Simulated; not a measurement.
Set up this calculation, as the native input.

```yaml
Task: single point
Functional: PBE
Potentials_or_basis: built-in PAW
Cutoff: "420 eV (not typed: the program's choice for these potentials)"
k_mesh: 7 × 7 × 7
Occupations: fermi-dirac, width 0.05 eV
Spin: collinear spin, ferromagnetic start
Starting_moments: "[0.0, 0.0, 0.0, 1.0] μB"
```

Cd3Ni:

```
Cd Ni
1.0
     4.18011    0.00000    0.00000
     0.00000    4.18011    0.00000
     0.00000    0.00000    4.18011
Cd Ni
3 1
Direct
  0.50993 0.50091 0.00285
  0.49385 0.99633 0.50552
  0.00055 0.49827 0.49911
  0.00101 0.00832 0.99439
```

The cell comes from a database or a generator and needn't be the stable form of this composition.

The cell isn't the ideal one: atoms moved at random, drawn with an rms of 0.05 Å.

One way to write it, as run:

input.yaml

```yaml
crystal:
  lattice:
    - [4.180107, 0.0, 0.0]
    - [0.0, 4.180107, 0.0]
    - [0.0, 0.0, 4.180107]
  atoms:
    - { symbol: Cd, position: [0.50993, 0.500914, 0.002846] }
    - { symbol: Cd, position: [0.493849, -0.003674, 0.505518] }
    - { symbol: Cd, position: [0.000554, 0.498268, 0.499107] }
    - { symbol: Ni, position: [0.001013, 0.008318, -0.005607], spin: 1.0 }
hamiltonian:
  xc: pbe
  pseudopotentials: { kind: paw }
magnetization:
  spin_polarized: true
kpoints:
  mp_grid: { grid: [7, 7, 7] }
scf:
  occupations: { method: fermi_dirac, width: 0.05 }
output:
  forces: true
  stress: true
  eigenvalues: true
```

Potentials or basis: built-in PAW.

Launch:

```bash
$ dft run input.yaml --threads 2 --pin off --max-ram 5120MiB --backend cpu --events-out ev --progress --plain --runs-dir out
```

It gave:

```
Pressure               : -0.1 GPa
Largest force          : 0.124 eV/Å
Band gap on the k mesh : none (metal or under the smearing width)
Net moment             : 0.00 μB per cell
Absolute moment        : 0.00 μB per cell
```

Caveat: the starting moments weren't kept.

It took 42 s on 2 threads of INTEL(R) XEON(R) PLATINUM 8581C CPU @ 2.10GHz (Emerald Rapids), with other jobs on the host, peak memory 1 GiB.
